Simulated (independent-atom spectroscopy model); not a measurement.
# NiAs2O6: spectra and optical constants from atomic data

What would one expect for NiAs2O6? Wanted: its X-ray refractive index, its electron mean free paths, its fluorescence spectrum and its core-loss edges.

Program: independent-atom spectroscopy model, version 2. Model: independent atoms, textbook formulas over atomic cross sections; no chemical shifts or fine structure; level and line energies, yields and scattering factors come from tables. All values are calculated, but those marked as tabulated.

**1. The sample**

```
formula          : NiAs2O6
density          : 5.791 g/cm³ (from a DFT-relaxed cell)
molar mass       : 304.53 g/mol
atoms per volume : 103.1 per nm³
```

```tsv
element	atoms (%)	mass (%)
Ni	11.1	19.3
As	22.2	49.2
O	66.7	31.5
```

**2. X-ray refractive index**

Model: refractive index n = 1 - delta + i beta from Henke atomic scattering factors, independent atoms (rough under about 100 eV); 1/e length of the intensity, critical angle sqrt(2 delta) where beta is under 0.3 delta.

Input values:

```json
{
  "elements": ["Ni", "As", "O"],
  "counts": [1, 2, 6],
  "density": 5.791,
  "photon_energy": [91.84, 139.0, 676.8, 1253.6, 2220.0, 2293.2, 4150.0, 6403.8, 22162.9]
}
```

Units: density in g/cm³, photon_energy in eV.

Values from the result record (blanks as "-"):

```text
status: converged
delta: [0.046074, 0.025359, 0.0018606, 0.00055686, 0.000227, 0.00021335, 6.5325e-05, 2.6977e-05, 2.2982e-06]
beta: [0.038089, 0.01813, 0.00059201, 0.00012142, 4.1268e-05, 3.6727e-05, 4.1612e-06, 8.1776e-07, 5.6308e-08]
attenuation_length [um]: [0.028205, 0.03915, 0.24625, 0.64821, 1.0769, 1.1715, 5.7134, 18.841, 79.061]
critical_angle [deg]: ["-", "-", "-", 1.9121, 1.2208, 1.1835, 0.6549, 0.42086, 0.12284]
electron_density [1/A^3]: 1.6262
```

As a table, with the wavelength and the ratio β/δ:

```tsv
energy (eV)	λ (nm)	δ	β	β/δ	1/e length (μm)
91.840	13.50	0.0461	0.0381	0.83	0.0282
139.00	8.920	0.0254	0.0181	0.71	0.0392
676.80	1.832	0.00186	5.92e-04	0.32	0.246
1253.6	0.9890	5.57e-04	1.21e-04	0.22	0.648
2220.0	0.5585	2.27e-04	4.13e-05	0.18	1.08
2293.2	0.5407	2.13e-04	3.67e-05	0.17	1.17
4150.0	0.2988	6.53e-05	4.16e-06	0.064	5.71
6403.8	0.1936	2.70e-05	8.18e-07	0.030	18.8
22163	0.05594	2.30e-06	5.63e-08	0.025	79.1
```

**3. Electron mean free paths**

Model: electron mean free paths: inelastic by TPP-2M with the stated gap parameter, elastic and transport from Dirac partial-wave cross sections of free atoms, attenuation length as the inelastic path times 1 - 0.738 albedo.

Input values:

```json
{
  "elements": ["Ni", "As", "O"],
  "counts": [1, 2, 6],
  "density": 5.791,
  "electron_energy": [100.0, 107.0, 131.0, 300.0, 1400.0, 2000.0, 8000.0, 10000.0],
  "valence_electrons": 56,
  "tpp_gap_parameter": 0.0
}
```

Units: density in g/cm³, electron_energy in eV, tpp_gap_parameter in eV.

Values from the result record (blanks as "-"):

```text
status: converged
inelastic [nm]: [0.51136, 0.51886, 0.54955, 0.81985, 2.4272, 3.2116, 10.031, 12.115]
elastic [nm]: [0.29983, 0.30926, 0.33891, 0.5012, 1.27, 1.6114, 4.3867, 5.1844]
transport [nm]: [0.59132, 0.62585, 0.736, 1.4482, 9.8126, 16.409, 142.32, 203.82]
albedo: [0.46374, 0.45327, 0.42748, 0.36147, 0.19831, 0.16368, 0.065837, 0.056106]
attenuation_length [nm]: [0.33635, 0.3453, 0.37618, 0.60114, 2.072, 2.8236, 9.5432, 11.614]
plasmon_energy [eV]: 29.72
```

```tsv
energy (eV)	inelastic (nm)	elastic (nm)	transport (nm)	3 × attenuation length (nm)
100.0	0.511	0.300	0.591	1.01
107.0	0.519	0.309	0.626	1.04
131.0	0.550	0.339	0.736	1.13
300.0	0.820	0.501	1.45	1.80
1400	2.43	1.27	9.81	6.22
2000	3.21	1.61	16.4	8.47
8000	10.0	4.39	142	28.6
10000	12.1	5.18	204	34.8
```

**4. X-ray fluorescence of a thick sample**

Model: primary fluorescence of a thick sample under monochromatic X-rays (Sherman equation, cascade cross sections of xraylib); no secondary enhancement or detector response; lines over 1 keV and 0.3 percent, close pairs merged; depth is the 1/e depth of the way in and out.

Input values:

```json
{
  "elements": ["Ni", "As", "O"],
  "counts": [1, 2, 6],
  "density": 5.791,
  "photon_energy": 30.0,
  "incidence_angle": 60,
  "take_off_angle": 40
}
```

Units: density in g/cm³, photon_energy in keV, incidence_angle in degrees, take_off_angle in degrees.

Values from the result record (blanks as "-"):

```text
status: converged
line_element: ["Ni", "Ni", "As", "As", "As"]
line_name: ["Ka1+2", "Kb1+3", "Ka1+2", "Kb1+3", "Kb2"]
line_energy [keV]: [7.4723, 8.2647, 10.532, 11.724, 11.864]
line_intensity [% of strongest]: [18.107, 3.1347, 100.0, 18.774, 0.71366]
line_depth [um]: [16.345, 20.865, 18.05, 23.158, 23.796]
```

Spectrum (XRF); heights are relative areas.

```
Ni Kα1+2 7.472      18.1 ######
Ni Kβ1+3 8.265      3.13 #
As Kα1+2 10.53       100 ################################
As Kβ1+3 11.72      18.8 ######
  As Kβ2 11.86     0.714
```
(% of the strongest)

**5. Core-loss edges**

Model: core-loss signal of a thin specimen = atoms x partial cross section (first Born, Dirac-Hartree-Slater continuum), each subshell from its own tabulated edge; single scattering, no white lines; K, p, d and f edges from 35 to 3200 eV, the lower partner alone where a pair is split widely.

Input values:

```json
{
  "elements": ["Ni", "As", "O"],
  "counts": [1, 2, 6],
  "density": 5.791,
  "beam_energy": 100,
  "collection_angle": 10,
  "window": 200
}
```

Units: density in g/cm³, beam_energy in keV, collection_angle in mrad, window in eV.

Values from the result record (blanks as "-"):

```text
status: converged
edge_element: ["As", "Ni", "As", "O", "Ni", "As"]
edge_name: ["M45", "M23", "M23", "K", "L23", "L23"]
edge_energy [eV]: [41.7, 66.2, 141.2, 532.0, 852.7, 1323.6]
edge_cross_section [b]: [335710.0, 41309.0, 18531.0, 2124.0, 2218.0, 620.44]
edge_signal [% of strongest]: [100.0, 6.1524, 5.5198, 1.8981, 0.33034, 0.18481]
```

Spectrum (EELS), without widths or background.

```
As M45 41.70       100 ################################
Ni M23 66.20      6.15 ###################
As M23 141.2      5.52 ###################
   O K 532.0      1.90 ##############
Ni L23 852.7     0.330 ######
 As L23 1324     0.185 ###
```
(bars on a logarithmic scale, % of the strongest)

**6. Results**

| quantity | value |
| --- | --- |
| δ, β at 22163 eV | 2.30e-06, 5.63e-08 |
| 1/e length at 22163 eV | 79.1 μm |
| critical angle there | 0.123° |
| inelastic path at 1400 eV | 2.43 nm |
| attenuation length there | 2.07 nm |
| free-electron plasmon energy | 29.7 eV |
| strongest fluorescence line | As Kα1+2, 10.53 keV |
| depth of that line | 18.0 μm |
| strongest loss edge | As M45, 41.70 eV |

**Reading.** From 91.84 to 22163 eV the 1/e length grows by a factor of 2800. At 1400 eV, 95 % of a signal at normal exit comes from the top 6.2 nm (three attenuation lengths). Above that the inelastic path grows about as energy to the power 0.82. With the gap parameter at zero the paths are too short if the compound is an insulator. In the fluorescence the strongest is As Kα1+2 at 10.53 keV; As gives 85 % of the summed signal with 22 % of the atoms. O shows nothing within the model's range and threshold. The strongest feature of the loss spectrum is As M45 at 41.70 eV. With 22 % of the atoms, As carries 93 % of the listed signal. As M45 and Ni M23 lie only 24 eV apart and may overlap. Independent atoms give no chemical shifts, near-edge structure or detector effects.
